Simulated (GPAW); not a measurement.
## TeAs2 in GPAW: the effect of target pressure

The system is TeAs2.

```
Te As
1.0
    -3.55645    3.55645    2.94052
     3.55645   -3.55645    2.94052
     3.55645    3.55645   -2.94052
Te As
2 4
Direct
  0.00000 0.00000 0.00000
  0.75000 0.25000 0.50000
  0.87500 0.62500 0.25000
  0.37500 0.62500 0.75000
  0.37500 0.12500 0.75000
  0.37500 0.62500 0.25000
```

The cell comes from a database or a generator and needn't be the stable form of this composition.

Alike in all runs:

* Program: GPAW 26.7.0
* Task: relaxation of cell and atoms
* Functional: PBEsol
* Potentials or basis: PAW data sets generated in the run's folder for this functional
* Cutoff: 600 eV
* Basis: pw
* k mesh: 4 × 4 × 4
* Occupations: fermi-dirac, width 0.05 eV
* Spin: no spin polarisation

Each run relaxes the cell or the atoms first.

| target pressure | target pressure | relaxed volume (Å³/atom) |
| --- | --- | --- |
| 0 GPa | - | 22.91 |
| 2 GPa | 2 GPa | 22.25 |
| 5 GPa | 5 GPa | 21.45 |
| 10 GPa | 10 GPa | ? |
| 20 GPa | 20 GPa | 18.64 |
| 30 GPa | 30 GPa | 17.55 |

Task: What does the run with target pressure 10 GPa give?

Result: Relaxed volume 20.38 Å³/atom.

Worked out: In Murnaghan's law V^(-B') rises as a straight line in P. The other rows fit best with B' = 3.8, V0 = 22.92 Å³/atom and B0 = 65 GPa, which gives 20.29 Å³/atom at 10 GPa, against the run's 20.38.

Caveats: the real-space grid changes only in steps as the cell moves; the volume moved by over 15 % at a fixed basis, so the end points are rough (some runs).

Time and hardware: 6 timed runs behind this (PBEsol cell relaxation; inputs of 6 atoms) took 3.9 to 6.4 min of wall time each (median 4.3 min), on one thread of Arm Neoverse V2. The hosts were shared with other jobs.
